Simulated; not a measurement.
# GaP− (sextet): wave-function methods side by side, aug-cc-pVDZ

Aim: climb from Hartree-Fock through coupled cluster and multireference methods for GaP− (sextet) at one geometry and basis, and see what each rung misses.

The runs use an electronic-structure code, Gaussian basis; aug-cc-pVDZ, core rule «outside noble gas», up to 19 orbitals frozen.

Plan: UHF; CCSD(T) on ROHF; CCSD(T) on UHF; BCCD(T) on ROHF; CISD; CCSDT(Q) on ROHF; CCSDT(Q) on UHF; CASSCF and MRCISD+Q, 9 electrons in 8 orbitals; CASSCF and MRCISD+Q(relaxed), 9 electrons in 8 orbitals; CASSCF and NEVPT2, 9 electrons in 8 orbitals.

24 further runs of the same task are left out: 8 for a known fault of the program, 7 that didn't finish, 9 set aside as unsound or not needed.

**1. The geometry**

The geometry is a PBE0/def2-TZVPD stationary point (not a proven minimum) of the parent state, kept for this charge and spin. No spin-orbit coupling is included. The filled d shell of Ga may be among the frozen orbitals whatever the setting's name suggests; the logs give the count.

2 atoms, charge -1, spin multiplicity 6.

Atoms are counted from 1 here; the program's logs count them from 0.

Bond lengths: P1–Ga2 2.354 Å.

In the tables R marks a restricted open-shell determinant and U an unrestricted one; 'valence' is the active space of 9 electrons in 8 orbitals; energies count from the table's Hartree-Fock row.

**2. UHF**

File in.yaml:

```yaml
crystal:
  periodic: [false, false, false]
  atoms:
    - {symbol: P, position_ang: [0.000000, 0.000000, 0.000000]}
    - {symbol: Ga, position_ang: [0.000000, 0.000000, 2.354100]}
basis:
  gaussian: {orbitals: aug-cc-pVDZ}
total_charge: -1
magnetization: {spin_polarized: true, initial_magnetization: 5}
hamiltonian: {xc: hf}
output: {orbitals: {seedname: orbitals}}
```

The run is started by

```
dft run in.yaml --threads 1 --pin off --events-out ev --progress --plain --max-ram 2393MiB
```

What it wrote:

```text
Functional definition: HF
  name "HF"
  cite "Fock, Z. Phys. 61, 126 (1930) doi:10.1007/BF01340294"
  parent pbe
  exchange = exact_x
  correlation = 0
690 factors; integrals over basis functions are off by at most 6.2e-4 eV
mean field evaluation 1: about -61600.0552 eV, gradient 1.2e1 eV
mean field evaluation 2: about -61600.0638 eV, gradient 1.2e1 eV
mean field evaluation 4: about -61602.9318 eV, gradient 2.4e0 eV
mean field evaluation 8: about -61603.4566 eV, gradient 2.5e-1 eV
mean field evaluation 16: about -61602.9792 eV, gradient 2.2e0 eV
mean field evaluation 32: about -61603.1758 eV, gradient 1.5e0 eV
mean field evaluation 64: about -61601.8475 eV, gradient 1.2e0 eV
mean field evaluation 96: about -61597.4331 eV, gradient 8.6e0 eV
mean field evaluation 128: about -61602.8855 eV, gradient 2.7e0 eV
mean field -61603.46567157 eV, -2263.8856071013 hartree, gradient 1.8e-5 eV, S^2 8.768909; 5 other end points of the search recorded, 0 dependent functions left out
reference -61603.46567157 eV, -2263.8856071013 hartree; 26, 21 occupied and 37, 42 virtual orbitals, 690 factors
Total energy: -61603.46567157 eV, -2263.8856071013 hartree
```

It took 5.5 s on 1 thread of Arm Neoverse V2, shared host.

From the report: ⟨S²⟩ of the determinant 8.769 (pure sextet: 8.75).

**3. CCSD(T) on ROHF**

File in.yaml:

```yaml
crystal:
  periodic: [false, false, false]
  atoms:
    - {symbol: P, position_ang: [0.000000, 0.000000, 0.000000]}
    - {symbol: Ga, position_ang: [0.000000, 0.000000, 2.354100]}
basis:
  gaussian: {orbitals: aug-cc-pVDZ}
total_charge: -1
magnetization: {spin_polarized: false, initial_magnetization: 5}
correlation: {method: ccsd_t, electrons: outside_noble_gas}
output: {forces: true}
```

Launched as before.

What it wrote, cut to the lines that bear on the results:

```text
Functional definition: HF
  name "HF"
  cite "Fock, Z. Phys. 61, 126 (1930) doi:10.1007/BF01340294"
  parent pbe
[...]
690 factors; integrals over basis functions are off by at most 6.2e-4 eV
[...]
mean field -61603.30132366 eV, -2263.8795674270 hartree, gradient 2.3e-6 eV, S^2 8.750000; 14 other end points of the search recorded, 0 dependent functions left out
[...]
determinant -61603.30132366 eV, -2263.8795674270 hartree, with singles and doubles -61607.28827520 eV, -2264.0260851938 hartree
determinant -61602.29352438 eV, -2263.8425314868 hartree, with singles and doubles -61606.34966255 eV, -2263.9915918152 hartree
determinant -61601.92795392 eV, -2263.8290970201 hartree, with singles and doubles -61605.81480818 eV, -2263.9719362796 hartree
determinant -61601.91368859 eV, -2263.8285727790 hartree, with singles and doubles -61605.90559512 eV, -2263.9752726379 hartree
[...]
determinant -61600.09443591 eV, -2263.7617164762 hartree, with singles and doubles -61604.14556965 eV, -2263.9105928951 hartree
19 core orbitals not correlated: weight in the atoms' cores, before any rotation towards them, 0.997 or more for the frozen orbitals, at most 0.002 for the correlated occupied ones
reference -61603.30132366 eV, -2263.8795674270 hartree; 7, 2 occupied and 37, 42 virtual orbitals, 690 factors
second order -3.15849038 eV of doubles, -0.08430884 eV of singles
cycle   1  -3.98710068 eV  change   -1.5e-4 eV  update   1.1e-3
[...]
cycle  10  -3.98729326 eV  change   -9.0e-7 eV  update   5.1e-7
perturbative correction -0.15598761 eV, -0.0057324388 hartree
[...]
Total energy: -61607.44460452 eV, -2264.0318301905 hartree
Atom 0 at     0.000000     0.000000     0.000000 Å, force     0.000000     0.000000    -2.106199 eV/Å
Atom 1 at     0.000000     0.000000     2.354100 Å, force     0.000000    -0.000000     2.106199 eV/Å
Dipole moment:     0.000000    -0.000000    -0.726051 e Å
```

Run time: 24 s. Hardware: 1 thread of Arm Neoverse V2, shared host.

From the report: correlation -4.1433 eV; T1 0.038; largest double amplitude 0.05.

**4. CCSD(T) on UHF**

Changes to in.yaml since step 3:

```diff
@@ -8,3 +8,3 @@
 total_charge: -1
-magnetization: {spin_polarized: false, initial_magnetization: 5}
+magnetization: {spin_polarized: true, initial_magnetization: 5}
 correlation: {method: ccsd_t, electrons: outside_noble_gas}
```

Same command.

What it wrote, cut to the lines that bear on the results:

```text
Functional definition: HF
  name "HF"
  cite "Fock, Z. Phys. 61, 126 (1930) doi:10.1007/BF01340294"
  parent pbe
[...]
690 factors; integrals over basis functions are off by at most 6.2e-4 eV
[...]
mean field -61603.46567157 eV, -2263.8856071013 hartree, gradient 8.0e-6 eV, S^2 8.768909; 13 other end points of the search recorded, 0 dependent functions left out
determinant -61603.46567157 eV, -2263.8856071013 hartree, with singles and doubles -61607.30725118 eV, -2264.0267825481 hartree
determinant -61602.49564521 eV, -2263.8499592901 hartree, with singles and doubles -61606.36753430 eV, -2263.9922485897 hartree
determinant -61602.13525139 eV, -2263.8367150615 hartree, with singles and doubles -61605.83371642 eV, -2263.9726311446 hartree
determinant -61602.12170330 eV, -2263.8362171785 hartree, with singles and doubles -61605.92926920 eV, -2263.9761426443 hartree
[...]
determinant -61600.40638945 eV, -2263.7731805573 hartree, with singles and doubles -61604.38017363 eV, -2263.9192144323 hartree
19 core orbitals not correlated: weight in the atoms' cores, before any rotation towards them, 0.997 or more for the frozen orbitals, at most 0.002 for the correlated occupied ones
reference -61603.46567157 eV, -2263.8856071013 hartree; 7, 2 occupied and 37, 42 virtual orbitals, 690 factors
second order -3.06588925 eV of doubles, -0.00000000 eV of singles
cycle   1  -3.84169854 eV  change   -1.2e-4 eV  update   1.3e-3
[...]
cycle  10  -3.84203447 eV  change   -8.3e-7 eV  update   5.1e-7
perturbative correction -0.15028400 eV, -0.0055228351 hartree
[...]
Total energy: -61607.45799003 eV, -2264.0323220988 hartree
Atom 0 at     0.000000     0.000000     0.000000 Å, force     0.000000    -0.000000    -2.095112 eV/Å
Atom 1 at     0.000000     0.000000     2.354100 Å, force     0.000000     0.000000     2.095112 eV/Å
Dipole moment:     0.000000    -0.000000    -0.719071 e Å
```

Run time: 19 s. Hardware: 1 thread of Arm Neoverse V2, shared host.

From the report: ⟨S²⟩ of the determinant 8.769 (pure sextet: 8.75); correlation -3.9923 eV; T1 0.034; largest double amplitude 0.05.

**5. BCCD(T) on ROHF**

File in.yaml:

```yaml
crystal:
  periodic: [false, false, false]
  atoms:
    - {symbol: P, position_ang: [0.000000, 0.000000, 0.000000]}
    - {symbol: Ga, position_ang: [0.000000, 0.000000, 2.354100]}
basis:
  gaussian: {orbitals: aug-cc-pVDZ}
total_charge: -1
magnetization: {spin_polarized: false, initial_magnetization: 5}
correlation: {method: bccd_t, electrons: outside_noble_gas}
```

Launched as before.

What it wrote, cut to the lines that bear on the results:

```text
Functional definition: HF
  name "HF"
  cite "Fock, Z. Phys. 61, 126 (1930) doi:10.1007/BF01340294"
  parent pbe
[...]
690 factors; integrals over basis functions are off by at most 6.2e-4 eV
[...]
mean field -61603.30132366 eV, -2263.8795674270 hartree, gradient 2.3e-6 eV, S^2 8.750000; 14 other end points of the search recorded, 0 dependent functions left out
[...]
determinant -61603.30132366 eV, -2263.8795674270 hartree, with singles and doubles -61607.28827520 eV, -2264.0260851938 hartree
determinant -61602.29352438 eV, -2263.8425314868 hartree, with singles and doubles -61606.34966255 eV, -2263.9915918152 hartree
determinant -61601.92795392 eV, -2263.8290970201 hartree, with singles and doubles -61605.81480818 eV, -2263.9719362796 hartree
determinant -61601.91368859 eV, -2263.8285727790 hartree, with singles and doubles -61605.90559512 eV, -2263.9752726379 hartree
[...]
determinant -61600.66947731 eV, -2263.7828488579 hartree, with singles and doubles -61604.74274458 eV, -2263.9325386689 hartree
determinant -61600.15226264 eV, -2263.7638415693 hartree, with singles and doubles -61604.19966208 eV, -2263.9125807553 hartree
determinant -61600.09443591 eV, -2263.7617164762 hartree, with singles and doubles -61604.14556965 eV, -2263.9105928951 hartree
19 core orbitals not correlated: weight in the atoms' cores, before any rotation towards them, 0.997 or more for the frozen orbitals, at most 0.002 for the correlated occupied ones
reference -61603.30132366 eV, -2263.8795674270 hartree; 7, 2 occupied and 37, 42 virtual orbitals, 690 factors
second order -3.15849038 eV of doubles, -0.08430884 eV of singles
cycle   1  -3.99500555 eV  change   -8.1e-3 eV  update   1.2e-2
[...]
cycle   9  -3.99277956 eV  change    2.4e-6 eV  update   9.9e-6
perturbative correction -0.15225328 eV, -0.0055952047 hartree
Total energy: -61607.44635649 eV, -2264.0318945740 hartree
```

Wall time 20 s (1 thread of Arm Neoverse V2, shared host).

From the report: correlation -4.1450 eV; largest double amplitude 0.05.

**6. CISD**

Changes to in.yaml since step 5:

```diff
@@ -9,2 +9,2 @@
 magnetization: {spin_polarized: false, initial_magnetization: 5}
-correlation: {method: bccd_t, electrons: outside_noble_gas}
+correlation: {active_space: {ras: {orbitals: [2, 5, 37], electrons: 9, max_holes: 2, max_particles: 2}, fixed_orbitals: true}}
```

The command is unchanged.

What it wrote, cut to the lines that bear on the results:

```text
Functional definition: HF
  name "HF"
  cite "Fock, Z. Phys. 61, 126 (1930) doi:10.1007/BF01340294"
  parent pbe
[...]
690 factors; integrals over basis functions are off by at most 6.2e-4 eV
[...]
mean field -61603.30132366 eV, -2263.8795674270 hartree, gradient 2.3e-6 eV, S^2 8.750000; 6 other end points of the search recorded, 0 dependent functions left out
reference -61603.30132366 eV, -2263.8795674270 hartree; 26, 21 occupied and 37, 42 virtual orbitals, 690 factors
state -61607.11224738 eV, -2264.0196162909 hartree
Total energy: -61607.11224738 eV, -2264.0196162909 hartree
```

Wall time 12 s (1 thread of Arm Neoverse V2, shared host).

From the report: 69,062 determinants.

**7. CCSDT(Q) on ROHF**

Changes to in.yaml since step 6:

```diff
@@ -9,2 +9,2 @@
 magnetization: {spin_polarized: false, initial_magnetization: 5}
-correlation: {active_space: {ras: {orbitals: [2, 5, 37], electrons: 9, max_holes: 2, max_particles: 2}, fixed_orbitals: true}}
+correlation: {method: ccsdt_q, electrons: outside_noble_gas}
```

Launched as before.

What it wrote, cut to the lines that bear on the results:

```text
Functional definition: HF
  name "HF"
  cite "Fock, Z. Phys. 61, 126 (1930) doi:10.1007/BF01340294"
  parent pbe
[...]
1126 factors; integrals over basis functions are off by at most 1.7e-7 eV
[...]
mean field -61603.30139412 eV, -2263.8795700163 hartree, gradient 2.1e-6 eV, S^2 8.750000; 13 other end points of the search recorded, 0 dependent functions left out
[...]
determinant -61603.30139412 eV, -2263.8795700163 hartree, with singles and doubles -61607.28834641 eV, -2264.0260878108 hartree
determinant -61602.29359201 eV, -2263.8425339720 hartree, with singles and doubles -61606.34973544 eV, -2263.9915944938 hartree
determinant -61601.92805066 eV, -2263.8291005753 hartree, with singles and doubles -61605.81462701 eV, -2263.9719296216 hartree
determinant -61601.91375793 eV, -2263.8285753272 hartree, with singles and doubles -61605.90566147 eV, -2263.9752750764 hartree
[...]
determinant -61600.22765823 eV, -2263.7666123061 hartree, with singles and doubles -61604.37437931 eV, -2263.9190014951 hartree
determinant -61600.15232125 eV, -2263.7638437231 hartree, with singles and doubles -61604.19974904 eV, -2263.9125839507 hartree
determinant -61600.09451306 eV, -2263.7617193113 hartree, with singles and doubles -61604.15003356 eV, -2263.9107569408 hartree
19 core orbitals not correlated: weight in the atoms' cores, before any rotation towards them, 0.997 or more for the frozen orbitals, at most 0.002 for the correlated occupied ones
reference -61603.30139412 eV, -2263.8795700163 hartree; 7, 2 occupied and 37, 42 virtual orbitals, 1126 factors
second order -3.15849150 eV of doubles, -0.08430920 eV of singles
cycle   1  -3.75527764 eV  change   -5.1e-1 eV  update   8.0e-2
[...]
cycle  18  -4.17892500 eV  change   -3.0e-7 eV  update   7.4e-7
perturbative correction -0.01151747 eV, -0.0004232592 hartree
Total energy: -61607.49183659 eV, -2264.0335659368 hartree
```

Run time: 47 s. Hardware: 1 thread of Arm Neoverse V2, shared host; peak memory 0.4 GiB.

From the report: correlation -4.1904 eV; T1 0.043; largest double amplitude 0.07.

[end of part 1 of 2]
